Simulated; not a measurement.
# CH on Pt (211)

The task, for Pt: cut and relax a (211) slab, then compare the adsorption sites of CH.

Program: an electronic-structure code. Level of theory: DFT PBE, scalar-relativistic, plane waves, PAW. These are calculated values, not measurements.

2 further runs of the same task are left out: 2 set aside as unsound or not needed. Runs told in other sessions of the task aren't counted.

### Step 1. The structure to begin with

Symmetry: Fm-3m, No. 225, cubic system. The conventional cell has a = 3.970 Å, b = 3.970 Å, c = 3.970 Å, α = 90.00°, β = 90.00°, γ = 90.00°. Around Pt (site symmetry m-3m) lie 12 Pt at 2.81 Å.

Coordinates:

```xyz
1
Lattice="0.0000 1.9851 1.9851 1.9851 0.0000 1.9851 1.9851 1.9851 0.0000" Properties=species:S:1:pos:R:3 pbc="T T T"
Pt    0.0000    0.0000    0.0000
```

It is the result of an earlier relaxation at this level (volume 15.64 Å³/atom; gap on the mesh: none (metal)).

### Step 2. The slab

Planes are indexed in the bulk's conventional cell (Fm-3m (No. 225)), a = 3.970 Å, b = 3.970 Å, c = 3.970 Å, α = 90.00°, β = 90.00°, γ = 90.00°.

A (211) slab, 7.3 Å thick as cut, with 17 Å of vacuum, in a 2×1 surface cell; its outer planes are Pt (top) and Pt (bottom).

The slab as cut. Layers, bottom to top:

```tsv
plane	atoms per cell	height over the lowest (Å)
1	Pt2	0.00
2	Pt2	0.81
3	Pt2	1.62
4	Pt2	2.43
5	Pt2	3.24
6	Pt2	4.05
7	Pt2	4.86
8	Pt2	5.67
9	Pt2	6.48
10	Pt2	7.29
```

### Step 3. Relaxing the clean slab

Contents of input.yaml:

```yaml
crystal:
  lattice:
    - [5.6145890043, 0.0, 0.0]
    - [0.0, 6.876439088, 0.0]
    - [0.0, 0.0, 24.2935650643]
  atoms:
    - { symbol: Pt, position: [0.25, 0.6666666667, 0.349886893] }
    - { symbol: Pt, position: [0.75, 0.6666666667, 0.349886893] }
    - { symbol: Pt, position: [0.5, 0.3333333333, 0.3832453612] }
    - { symbol: Pt, position: [0.0, 0.3333333333, 0.3832453612] }
    - { symbol: Pt, position: [0.75, 0.0, 0.4166038294] }
    - { symbol: Pt, position: [0.25, 0.0, 0.4166038294] }
    - { symbol: Pt, position: [0.0, 0.6666666667, 0.4499622977] }
    - { symbol: Pt, position: [0.5, 0.6666666667, 0.4499622977] }
    - { symbol: Pt, position: [0.25, 0.3333333333, 0.4833207659] }
    - { symbol: Pt, position: [0.75, 0.3333333333, 0.4833207659] }
    - { symbol: Pt, position: [0.5, 0.0, 0.5166792341] }
    - { symbol: Pt, position: [0.0, 0.0, 0.5166792341] }
    - { symbol: Pt, position: [0.75, 0.6666666667, 0.5500377023] }
    - { symbol: Pt, position: [0.25, 0.6666666667, 0.5500377023] }
    - { symbol: Pt, position: [0.0, 0.3333333333, 0.5833961706] }
    - { symbol: Pt, position: [0.5, 0.3333333333, 0.5833961706] }
    - { symbol: Pt, position: [0.25, 0.0, 0.6167546388] }
    - { symbol: Pt, position: [0.75, 0.0, 0.6167546388] }
    - { symbol: Pt, position: [0.5, 0.6666666667, 0.650113107] }
    - { symbol: Pt, position: [0.0, 0.6666666667, 0.650113107] }
basis:
  ecutwfc: 420
kpoints:
  mp_grid: { grid: [5, 4, 1] }
hamiltonian:
  xc: pbe
scf:
  occupations: { method: gaussian, width: 0.1 }
output:
  forces: true
  eigenvalues: true
relax:
  adjacent_minimum: "off"
  f_tol: 0.03
  max_steps: 70
  constraints: [{ sites: [0, 1, 2, 3, 4, 5, 6, 7, 8, 9] }]
efield:
  axis: 3
  dipole_correction: true
```

Run with:

```sh
$ dft run input.yaml --threads 4 --pin off --max-ram 10240MiB --backend cpu --events-out ev --progress --plain --runs-dir out
```

The program printed:

```text
Warning: RAYON_NUM_THREADS=4 ignored (pool sized by the plan → 4); use --threads N
Engine: dft, aarch64-unknown-linux-gnu
Pseudopotentials: kind: paw
Pseudopotential: Pt, paw, valence charge 18, recommended cutoff 420 eV (normal), Pt.paw
Functional definition: PBE
  parameter kappa = 0.804
  parameter beta = 0.06672455060314922
  exchange = pbe_x(kappa = kappa, mu = beta*pi^2/3)
  correlation = pbe_c(beta = beta)
Crystal: 20 atoms, lattice volume = 937.935 Å³
Basis set: ecut = 420 eV, 18353 PW (Γ), exchange–correlation on 80×96×360 points (8 copies of the dense FFT grid, shifted against one another)
Bands: 216, of which v1, the nominal top of the filled ones, is band 180 counted from 1 (179 counted from 0)
Symmetry: 4 space group operations
k-points: 9 of 20 (time reversal used)
Non-local potential: Pt, projectors of the file, l = 0: 3, l = 1: 2, l = 2: 2, l = 3: 1
PAW form: soft (Blöchl's): semilocal exchange-correlation on the pseudo side does not see the compensation charge
PAW one-centre angular grid: Pt, 590 points (default); XC on 64 Gauss nodes
Initial density: superposition of atomic densities (neutral atoms: chi_scale 0, normalization atom), corrected by the library's trained network
Initial wavefunctions: pseudopotential atomic-orbital guess
Functional: x = pbe(κ = 0.804, μ = 0.2195149727645171), c = pbe(β = 0.06672455060314922)
SCF iter   1: F=—  HF=-250451.576415 eV  |F-HF|=—  |Δ(HF+E_count)|=         —  Δρ=7.77e-3  dr2=2.50e0  ethr=1.77e-3  p=-0.000 e·Å  D=-5.20e-12 V/Å  ΔV_dip=0.00 eV  dr2_dipole=3.98e-7  V_vac-E_F(+/−)=5.11/5.11 eV  ⟨swp⟩=7.6  Hψ=8134  notcnv=0  defer=61
efield: sawtooth ramp at fractional position 0.9500 (placed from the atoms, in the widest stretch of the axis that holds none; the zero of the levels goes with the place), width 0.1000; the density the first Hamiltonian is built on has a dipole p = -0.000 e·Å; the dipole correction subtracts the counter field D = -5.20e-12 V/Å, which shifts the + side's vacuum level by +0.00 eV against the − side's; the planar-averaged density in the ramp window peaks in size at 2.7e-6 e/Å³
preconditioner: auto → LDOS  [metal: Δε(μ)=0.008 eV  Ē_g=6.734 eV  σ=0.100 eV  W_gap=0.04  n_scr=200 (ndim 8)  ℏωp=17.1 eV  f_vac=0.602  D(μ)=36.17/eV (n_scr^D=296)  β→1.0]
SCF iter   2: F=—  HF=-250451.528126 eV  |F-HF|=—  |Δ(HF+E_count)|=   4.83e-2  Δρ=4.88e-3  dr2=2.99e-1  ethr=6.95e-4  p=-0.000 e·Å  D=-1.27e-5 V/Å  ΔV_dip=0.00 eV  dr2_dipole=6.73e-7  V_vac-E_F(+/−)=5.59/5.59 eV  ⟨swp⟩=2.4  Hψ=2764  notcnv=0  defer=211
SCF iter   3: F=—  HF=-250451.486972 eV  |F-HF|=—  |Δ(HF+E_count)|=   4.12e-2  Δρ=1.70e-3  dr2=1.64e-1  ethr=8.29e-5  p=-0.000 e·Å  D=-2.41e-6 V/Å  ΔV_dip=0.00 eV  dr2_dipole=1.15e-7  V_vac-E_F(+/−)=5.44/5.44 eV  ⟨swp⟩=2.1  Hψ=2766  notcnv=0  defer=211
SCF iter   4: F=—  HF=-250451.476401 eV  |F-HF|=—  |Δ(HF+E_count)|=   1.06e-2  Δρ=9.04e-4  dr2=2.51e-2  ethr=4.56e-5  p=-0.000 e·Å  D=-2.76e-7 V/Å  ΔV_dip=0.00 eV  dr2_dipole=9.10e-9  V_vac-E_F(+/−)=5.49/5.49 eV  ⟨swp⟩=2.0  Hψ=2527  notcnv=0  defer=211
SCF iter   5: F=—  HF=-250451.474759 eV  |F-HF|=—  |Δ(HF+E_count)|=   1.64e-3  Δρ=3.23e-4  dr2=2.64e-3  ethr=6.96e-6  p=0.000 e·Å  D=8.33e-10 V/Å  ΔV_dip=-0.00 eV  dr2_dipole=5.41e-10  V_vac-E_F(+/−)=5.50/5.50 eV  ⟨swp⟩=2.0  Hψ=2594  notcnv=0  defer=211
SCF iter   6: F=—  HF=-250451.475068 eV  |F-HF|=—  |Δ(HF+E_count)|=   3.09e-4  Δρ=1.16e-4  dr2=3.27e-4  ethr=7.34e-7  p=0.000 e·Å  D=1.10e-7 V/Å  ΔV_dip=-0.00 eV  dr2_dipole=4.69e-10  V_vac-E_F(+/−)=5.51/5.51 eV  ⟨swp⟩=1.6  Hψ=2350  notcnv=0  defer=160
SCF iter   7: F=—  HF=-250451.475101 eV  |F-HF|=—  |Δ(HF+E_count)|=   3.38e-5  Δρ=5.09e-5  dr2=6.99e-5  ethr=9.09e-8  p=0.000 e·Å  D=1.72e-7 V/Å  ΔV_dip=-0.00 eV  dr2_dipole=5.95e-10  V_vac-E_F(+/−)=5.50/5.50 eV  ⟨swp⟩=2.2  Hψ=2481  notcnv=0  defer=160
SCF iter   8: F=-250451.475108 eV  HF=-250451.475112 eV  |F-HF|=4.63e-6  |Δ(HF+E_count)|=   1.10e-5  Δρ=2.10e-5  dr2=9.24e-6  ethr=6.25e-9  p=0.000 e·Å  D=1.52e-8 V/Å  ΔV_dip=-0.00 eV  dr2_dipole=4.06e-11  V_vac-E_F(+/−)=5.50/5.50 eV  ⟨swp⟩=15.4  Hψ=9383  notcnv=0
SCF 1 converged in 8 iterations: F = -250451.475108 eV  dr2 = 9.24e-6
relax step   1: F+E_penalty+E_count = -250451.47510781 eV  Δ(F+E_penalty+E_count) = +0.000e0 eV  max|allowed force component| = 8.668e-1 eV/Å  Δτ_max = 0.0000 Å  (8 SCF iters, dr2 threshold 2.25e-5 eV, accepted)
[... 14 lines left out ...]
relax step   2: F+E_penalty+E_count = -250451.77694912 eV  Δ(F+E_penalty+E_count) = -3.018e-1 eV  max|allowed force component| = 7.039e-1 eV/Å  Δτ_max = 0.1949 Å  (8 SCF iters, dr2 threshold 4.70e-5 eV, accepted)
[... 11 lines left out ...]
relax step   3: F+E_penalty+E_count = -250451.85149293 eV  Δ(F+E_penalty+E_count) = -7.454e-2 eV  max|allowed force component| = 6.139e-2 eV/Å  Δτ_max = 0.0965 Å  (7 SCF iters, dr2 threshold 3.10e-5 eV, accepted)
[... 13 lines left out ...]
relax step   4: F+E_penalty+E_count = -250451.85259742 eV  Δ(F+E_penalty+E_count) = -1.104e-3 eV  max|allowed force component| = 1.423e-1 eV/Å  Δτ_max = 0.1863 Å  (10 SCF iters, accepted)
[... 11 lines left out ...]
relax step   5: F+E_penalty+E_count = -250451.86839856 eV  Δ(F+E_penalty+E_count) = -1.580e-2 eV  max|allowed force component| = 2.030e-2 eV/Å  Δτ_max = 0.0744 Å  (8 SCF iters, dr2 threshold 1.27e-6 eV, accepted)
[... 8 lines left out ...]
relax step   6: F+E_penalty+E_count = -250451.86839949 eV  Δ(F+E_penalty+E_count) = -9.215e-7 eV  max|allowed force component| = 2.028e-2 eV/Å  Δτ_max = 0.0000 Å  (4 SCF iters, accepted)
SCF converged after 4 iterations
Free energy (F): -250451.868399 eV
Harris-Foulkes:  -250451.868399 eV  (|F-HF|=2.69e-8)
Internal energy: -250451.686314 eV  (E = F + TS)
E sigma→0 (E₀):  -250451.777357 eV
Entropy (-TS):   -0.182085 eV (-9.104 meV/atom)
Fermi energy:    3.702765 eV
Dipole field:    D = -0.003330 V/Å  (p = -0.017260 e·Å, saw-weighted, corrected)
Work function:   Φ+ = 5.5678 eV   Φ− = 5.4869 eV
Levels:          The Fermi level and band energies are counted from a zero that moves with the ramp; work functions are not
--- Per-component energies (eV) ---
  E_band       = -9470.359225
  E_kinetic    = 12719.665881
  E_local      = -578858.011284  (includes V_loc(G=0)·N_el)
  E_nonlocal   = 4004.377173
  E_hartree    = 282231.025209
  E_xc         = -5214.003204
  E_vxc        = -6026.510247  (∫ρ·V_xc dr)
  E_paw        = -189080.890012  (= ΣΔE_a)
  E_vpaw       = -5771.940436  (= ΣTr[D̂ρ^β])
  E_aug_tail   = 0.003993  (compensation charges beyond the density's cutoff)
  E_efield     = 0.000029  (sawtooth field / dipole correction)
  E_vefield    = -0.002693  (∫n·V_field dr)
  E_ewald      = 223746.145900
  E_smearing   = -0.182085  (= −TS)
  E_closure    = 0.000000  (closes the sum)
  Σ components = -250451.868399   (vs F -250451.868399, Δ=0.00e0)
--- Forces (eV/Å), atoms counted from 1 ---
  atom   1  Pt     0.00000000    -0.30454858     0.92572520
  atom   2  Pt     0.00000000    -0.30454858     0.92572520
  atom   3  Pt     0.00000000    -0.09272108    -0.23335087
  atom   4  Pt     0.00000000    -0.09272108    -0.23335087
  atom   5  Pt    -0.00000000     0.20808850    -0.58630722
  atom   6  Pt    -0.00000000     0.20808850    -0.58630722
  atom   7  Pt     0.00000000     0.37021266    -0.31867118
  atom   8  Pt     0.00000000     0.37021266    -0.31867118
  atom   9  Pt     0.00000000    -0.18730318     0.23063796
  atom  10  Pt     0.00000000    -0.18730318     0.23063796
  atom  11  Pt    -0.00000000     0.01327884    -0.02027957
  atom  12  Pt    -0.00000000     0.01327884    -0.02027957
  atom  13  Pt    -0.00000000    -0.00237827     0.01145034
  atom  14  Pt    -0.00000000    -0.00237827     0.01145034
  atom  15  Pt     0.00000000    -0.00131970     0.00559838
  atom  16  Pt     0.00000000    -0.00131970     0.00559838
  atom  17  Pt     0.00000000    -0.00829732     0.00341770
  atom  18  Pt     0.00000000    -0.00829732     0.00341770
  atom  19  Pt     0.00000000     0.00501777    -0.01818853
  atom  20  Pt     0.00000000     0.00501777    -0.01818853
  max |Σ_I F_I| component: 6.44e-5 eV/Å
--- Band table (eV; the first three rows and the last of 9) ---
  k-point 0: bands = ["-94.7919", "-94.7811", "-94.7538", "-94.7457", "-94.5131", "-94.5031", "-94.4647", "-94.4559", "-94.4123", "-94.4033", "-94.3782", "-94.3682", "-94.2939", "-94.2851", "-94.1327", "-94.1235", "-94.1057", "-94.0967", "-93.8258", "-93.8166", "-49.1664", "-49.1598", "-49.1583", "-49.0277", "-49.0220", "-48.9873", "-48.9805", "-48.9699", "-48.9334", "-48.9258", "-48.9192", "-48.8697", "-48.8649", "-48.8544", "-48.8509", "-48.8441", "-48.8280", "-48.7892", "-48.7739", "-48.7565", "-48.7418", "-48.7204", "-48.6936", "-48.6891", "-48.6639", "-48.6605", "-48.6604", "-48.6470", "-48.6385", "-48.6352", "-48.6250", "-48.6034", "-48.5895", "-48.5788", "-48.5622", "-48.5578", "-48.5114", "-48.4970", "-48.4739", "-48.4464", "-48.4266", "-48.4150", "-48.3912", "-48.3732", "-48.3675", "-48.3299", "-48.3146", "-48.3014", "-48.2611", "-48.1925", "-48.1751", "-48.1404", "-48.1371", "-48.1043", "-48.0906", "-48.0618", "-48.0479", "-48.0374", "-47.9219", "-47.9076", "-5.3752", "-3.8844", "-2.9574", "-2.7017", "-2.5715", "-2.5291", "-2.5088", "-2.4371", "-2.3546", "-2.3410", "-2.2784", "-2.0178", "-1.9054", "-1.8960", "-1.8288", "-1.8046", "-1.7925", "-1.7643", "-1.6222", "-1.5897", "-1.4936", "-1.0383", "-1.0366", "-1.0259", "-0.7377", "-0.7199", "-0.4006", "-0.3918", "-0.3338", "-0.2172", "-0.1752", "-0.1725", "-0.1381", "-0.0561", "0.0456", "0.0612", "0.1460", "0.1750", "0.2622", "0.2786", "0.2864", "0.4011", "0.4490", "0.5479", "0.5780", "0.6661", "0.6955", "0.7712", "0.8140", "0.8723", "0.8849", "0.8949", "0.9190", "0.9532", "0.9645", "1.0364", "1.0841", "1.2342", "1.2679", "1.2858", "1.5275", "1.5409", "1.5647", "1.6203", "1.6268", "1.8217", "1.8747", "1.8756", "1.8972", "1.9585", "2.0634", "2.1426", "2.2382", "2.4025", "2.4496", "2.4953", "2.5256", "2.5380", "2.5847", "2.7056", "2.7755", "2.9496", "2.9677", "3.0228", "3.1026", "3.1612", "3.3195", "3.3389", "3.3547", "3.3731", "3.4873", "3.4903", "3.5024", "3.6426", "3.6828", "3.7307", "3.7394", "3.7436", "3.8579", "3.8774", "3.9180", "3.9602", "4.0553", "4.1861", "4.1962", "4.2612", "4.4782", "4.7383", "5.6121", "5.6572", "5.6900", "6.0457", "6.1078", "6.1472", "6.5005", "6.5871", "6.6534", "7.5516", "7.5682", "7.5901", "8.0817", "8.1189", "8.1265", "8.8803", "8.8965", "9.0985", "9.1608", "9.6555", "9.7836", "10.0673", "10.2492", "10.3632", "10.6240", "10.8135", "11.0513", "11.0732"]
[... 3 lines left out ...]
--- Relaxed structure (6 steps of the walk, 6 accepted, 0 SCFs on fresh bases) ---
  F+E_penalty+E_count = -250451.86839949 eV   max|allowed force component| = 2.028e-2 eV/Å
  atoms:
    - { symbol: Pt, position: [0.25, 0.6666666667, 0.349886893] }
    - { symbol: Pt, position: [0.7499999999999999, 0.6666666667, 0.349886893] }
    - { symbol: Pt, position: [0.5, 0.3333333333, 0.3832453612] }
    - { symbol: Pt, position: [0.0, 0.3333333333, 0.3832453612] }
    - { symbol: Pt, position: [0.7499999999999999, 0.0, 0.41660382939999996] }
    - { symbol: Pt, position: [0.25, 0.0, 0.41660382939999996] }
    - { symbol: Pt, position: [0.0, 0.6666666667, 0.4499622977] }
    - { symbol: Pt, position: [0.5, 0.6666666667, 0.4499622977] }
    - { symbol: Pt, position: [0.25, 0.3333333333, 0.48332076589999995] }
    - { symbol: Pt, position: [0.7499999999999999, 0.3333333333, 0.48332076589999995] }
    - { symbol: Pt, position: [0.5, 0.011441222321173854, 0.5189084014984997] }
    - { symbol: Pt, position: [-6.860448531182743e-35, 0.011441222321173854, 0.5189084014984997] }
    - { symbol: Pt, position: [0.7499999999999999, 0.6718638127897039, 0.5462464236047605] }
    - { symbol: Pt, position: [0.25, 0.6718638127897039, 0.5462464236047605] }
    - { symbol: Pt, position: [0.0, 0.3523262088182923, 0.5903238958068412] }
    - { symbol: Pt, position: [0.5, 0.3523262088182923, 0.5903238958068412] }
    - { symbol: Pt, position: [0.25, 0.03292915034779032, 0.6192851540838521] }
    - { symbol: Pt, position: [0.7499999999999999, 0.03292915034779032, 0.6192851540838521] }
    - { symbol: Pt, position: [0.5, 0.7065577598668731, 0.641272499498911] }
    - { symbol: Pt, position: [1.3720897062365486e-34, 0.7065577598668731, 0.641272499498911] }
```

Run time: 12 min. Hardware: 4 threads of Arm Neoverse N1, shared host; peak memory 4.1 GiB.

Relaxation path:

| step | E - E(step 1) (eV/cell) | largest force component (eV/Å) |
| --- | --- | --- |
| 1 | 0.0000 | 0.8668 |
| 2 | -0.3018 | 0.7039 |
| 3 | -0.3764 | 0.0614 |
| 4 | -0.3775 | 0.1423 |
| 5 | -0.3933 | 0.0203 |
| 6 | -0.3933 | 0.0203 |

Step 1 is the start.

The cell repeats along c, and a dipole correction in the vacuum removes the field between the copies.

Atoms 1, 2, 3, 4, 5, 6, 7, 8, 9, 10, counted from 1, stay fixed.

From the log: work function 5.57 eV (top face), 5.49 eV (bottom face); dipole along +c -0.017 e·Å per cell.

Plane-averaged electrostatic potential energy of an electron across the slab, counted from the Fermi level:

z (Å), V (eV) and a bar:
```
     2.70       5.49 ##############################
     2.97       5.49 ##############################
     3.51       5.49 ##############################
     3.78       5.49 ##############################
     4.32       5.49 ##############################
     4.59       5.49 ##############################
     4.86       5.49 ##############################
     5.40       5.48 ##############################
     5.67       5.48 ##############################
     6.21       5.44 ##############################
     6.48       5.39 ##############################
     6.75       5.29 ##############################
     7.29       4.56 #############################
     7.56       3.40 ###########################
     8.10      -3.08 #################
     8.37      -6.30 #############
     8.91     -10.65 ######
     9.18     -10.68 ######
     9.45     -10.93 ######
     9.99     -11.16 ######
    10.26     -11.25 ######
    10.80     -11.26 #####
    11.07     -11.26 ######
    11.34     -11.69 #####
    11.88     -10.78 ######
    12.15     -11.43 #####
    12.69     -12.56 ####
    12.96     -12.96 ###
    13.23     -11.44 #####
    13.77      -8.78 #########
    14.04      -8.92 #########
    14.58     -12.94 ###
    14.85     -14.62 #
    15.12     -15.04 
    15.66     -10.35 #######
    15.93      -5.37 ##############
    16.47       2.74 ##########################
    16.74       4.33 ############################
    17.28       5.30 ##############################
    17.55       5.44 ##############################
    17.82       5.51 ##############################
    18.36       5.56 ##############################
    18.63       5.56 ##############################
    19.16       5.57 ##############################
    19.43       5.57 ##############################
    19.70       5.57 ##############################
    20.24       5.57 ##############################
    20.51       5.57 ##############################
    21.05       5.57 ##############################
    21.32       5.57 ##############################
```

(Continued in part 2 of 4.)
